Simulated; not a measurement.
**NbP: lattice vibrations and screening**

Aim: for NbP, find the equilibrium cell, relax to small forces and stress and get the zone-centre modes.

Method: DFT PBE, scalar-relativistic, plane waves, PAW.

### 1 The starting structure

It takes space group I4_1md (No. 109, tetragonal). Conventional cell: a = 3.350 Å, b = 3.350 Å, c = 11.480 Å, α = 90.00°, β = 90.00°, γ = 90.00°. Around Nb (site symmetry 2mm) lie 6 P at 2.55 Å. Around P (site symmetry 2mm) lie 6 Nb at 2.55 Å.

Structure file:

```
CELL_PARAMETERS angstrom
-1.67492 1.67492 5.74011
1.67492 -1.67492 5.74011
1.67492 1.67492 -5.74011
ATOMIC_POSITIONS crystal
Nb 0.74988 0.74988 0.00000
Nb 0.49988 0.99988 0.50000
P 0.33275 0.33275 0.00000
P 0.08275 0.58275 0.50000
```

The structure comes from the Materials Project (structure only).

(A quick probe on a coarse mesh, which set the mesh and smearing, is not shown.)

### 3 Relaxing cell and atoms

input.yaml reads:

```yaml
crystal:
  lattice:
    - [-1.6749232544, 1.6749232544, 5.7401081759]
    - [1.6749232544, -1.6749232544, 5.7401081759]
    - [1.6749232544, 1.6749232544, -5.7401081759]
  atoms:
    - { symbol: Nb, position: [0.7498808, 0.7498808, 0.0] }
    - { symbol: Nb, position: [0.4998808, 0.9998808, 0.5] }
    - { symbol: P, position: [0.33274777, 0.33274777, 0.0] }
    - { symbol: P, position: [0.08274778, 0.58274778, 0.5] }
basis:
  ecutwfc: 420
kpoints:
  mp_grid: { grid: [8, 8, 8] }
hamiltonian:
  xc: pbe
scf:
  occupations: { method: gaussian, width: 0.1 }
output:
  forces: true
  stress: true
  eigenvalues: true
  write_density: true
  write_potential: true
  elf: true
  volumetric_format: npy
relax:
  adjacent_minimum: "off"
  f_tol: 0.005
  max_steps: 80
  cell: { stress_tol: 0.05 }
```

The run is started by

```
dft run input.yaml --threads 1 --pin off --max-ram 2560MiB --backend cpu --events-out ev --progress --plain --runs-dir out
```

Further runs follow: a stricter relaxation, with the smearing for a metal; linear response at Γ.

Before running it: what results should come out? Wanted: relaxed cell; volume; formation energy; optical modes at Γ.

**Answer**, as computed:

```
                                                               quantity                                                                       value
                                            relaxed cell (conventional)  a = 3.346 Å, b = 3.346 Å, c = 11.448 Å, α = 90.00°, β = 90.00°, γ = 90.00°
                                                   space group (0.01 Å)                                                            I4_1md (No. 109)
                                                                 volume                                                               16.02 Å³/atom
formation energy (elements from runs with the same settings, not shown)                                                               -1.03 eV/atom
                                                     optical modes at Γ                                                             180 to 377 cm⁻¹
```

**Reading.** Relaxation lowered the volume by 0.5 %. Against the measured lattice constant a of NbP, 3.33544 Å (“Conductance spectra of (Nb, Pb, In)/NbP -- superconductor/Weyl semimetal junctions”, 2019, arxiv:1908.07359), the calculated 3.346 Å is off by +0.3 %. 2 values of this kind are on record (3.335 to 3.33544 Å); this one was drawn at random among those near their median, those with a stated uncertainty first. Measured lattice constant c of NbP: 11.3782 Å (“Conductance spectra of (Nb, Pb, In)/NbP -- superconductor/Weyl semimetal junctions”, 2019, arxiv:1908.07359). This calculation gives 11.448 Å (+0.6 %). 2 values of this kind are on record (11.3782 to 11.379 Å); this one was drawn at random among those near their median, those with a stated uncertainty first. That is the cell relaxed with PBE, without thermal expansion or zero-point motion. All optical modes at Γ are real, so no distortion that keeps the cell lowers the energy to second order; that says nothing of other wave vectors. Measured lines, each beside the nearest calculated frequency (matched by position alone): 376 measured, 377 calculated; 259 measured, 243 calculated; 389 measured, 377 calculated; 184 measured, 180 calculated cm⁻¹; the first is 375.5 cm⁻¹ (300 K; “Comparative Raman study of Weyl semimetals TaAs, NbAs, TaP and NbP”, 2016, arxiv:1603.05741). Two lines fall on one calculated mode, so one of these pairs is wrong. For a metal these values are sensitive to the k mesh.

**Sources of the measured values.**

From “Comparative Raman study of Weyl semimetals TaAs, NbAs, TaP and NbP”, 2016, arxiv:1603.05741, for a bulk crystal of NbP at 300 K: Raman line 375.5 cm⁻¹.

From “Conductance spectra of (Nb, Pb, In)/NbP -- superconductor/Weyl semimetal junctions”, 2019, arxiv:1908.07359, for a bulk crystal of NbP: lattice constant a 3.33544 ± 0.00006 Å; lattice constant c 11.3782 ± 0.0003 Å.

Wall time of the runs: PBE single point (4 atoms), 3.5 s on one thread of Intel Xeon 6975P-C (Granite Rapids); PBE cell relaxation (2 runs, 4 atoms), 17 to 19 s each on one thread of Intel Xeon 6975P-C (Granite Rapids); PBE phonon run, 7 min on one thread of AMD EPYC (Zen 3). The times give a sense of scale, and aren't a controlled comparison. The hosts were shared, and the program was a development build.
